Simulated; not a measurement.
Predict the output of the script below (Python API).

`drho.py`:
```python
# -*- coding: utf-8 -*-
"""Density difference of RbIO3 against its sublattices."""

import dft as az
import numpy as np

vectors0 = np.array([
    [3.18772893, 1.84043615, 2.62211072],
    [-3.18772893, 1.84043615, 2.62211072],
    [0.0, -3.68087231, 2.62211072],
])
sites = [
    ("Rb", (0.51564295, 0.51564295, 0.51564295)),
    ("I", (0.0010502, 0.0010502, 0.0010502)),
    ("O", (0.03653259, 0.60194167, 0.03653259)),
    ("O", (0.03653259, 0.03653259, 0.60194167)),
    ("O", (0.60194167, 0.03653259, 0.03653259)),
]


def make_crystal(cell):
    crystal = az.Crystal(lattice=az.Lattice.of(cell))
    for symbol, position in sites:
        crystal = crystal.atom(symbol, position)
    return crystal


def main():
    # one cutoff and one grid for all runs, so that the fields can be subtracted
    def solve(crystal):
        return (
            crystal.calculation()
            .functional(az.Functional.PBESOL)
            .occupations("fermi_dirac", width=0.1)
            .basis(460, grid_basis="typed")
            .kpoints(4, 4, 4)
            .density()
            .run(threads=1)
        )


    whole = solve(make_crystal(vectors0))
    difference = whole.density().channels[0].density_e_per_ang3.copy()
    binding = whole.report["free_energy_ev"]
    for element in ["Rb", "I", "O"]:
        part = az.Crystal(lattice=az.Lattice.of(vectors0))
        for symbol, position in sites:
            if symbol == element:
                part = part.atom(symbol, position)
        alone = solve(part)
        difference -= alone.density().channels[0].density_e_per_ang3
        binding -= alone.report["free_energy_ev"]
        print(f"{element} sublattice: {alone.report['n_electrons']:g} electrons, {alone.report['n_iterations']} iterations")

    voxel = abs(np.linalg.det(vectors0)) / difference.size
    print(f"energy of the crystal less its unpolarised sublattices: {binding / len(sites):.4f} eV/atom")
    print(f"net charge of the difference {difference.sum() * voxel:.5f} e, charge rearranged {0.5 * np.abs(difference).sum() * voxel:.3f} e")
    print(f"extremes {difference.min():.4f} and {difference.max():.4f} e/A^3")
    for (symbol, position) in sites:
        index = tuple(int(round(p * n)) % n for p, n in zip(position, difference.shape))
        print(f"  change of the pseudo-density at the grid point nearest {symbol}: {difference[index]:+.4f} e/A^3")


if __name__ == "__main__":
    main()
```

`python drho.py` gives:
```text
Rb sublattice: 9 electrons, 6 iterations
I sublattice: 17 electrons, 6 iterations
O sublattice: 18 electrons, 9 iterations
energy of the crystal less its unpolarised sublattices: -3.7461 eV/atom
net charge of the difference -0.00000 e, charge rearranged 1.428 e
extremes -0.2841 and 0.3511 e/A^3
  change of the pseudo-density at the grid point nearest Rb: -0.0232 e/A^3
  change of the pseudo-density at the grid point nearest I: +0.0756 e/A^3
  change of the pseudo-density at the grid point nearest O: +0.0733 e/A^3
  change of the pseudo-density at the grid point nearest O: +0.0733 e/A^3
  change of the pseudo-density at the grid point nearest O: +0.0733 e/A^3
```

What to keep in mind:
- Densities and potentials on the grid are those of the valence electrons, and inside the cores they hang on the potentials used.
- The structure comes from a database of computed cells and needn't be a stable or known phase.
- Charge moved counts every rearrangement, bonding and polarisation too, and is no transfer between atoms; the bare sublattices are artificial references. Values near the nuclei depend on the potentials.
- Finished in 5.1 s on 1 thread of Arm Neoverse V2 (shared host), peak memory 0.37 GiB.
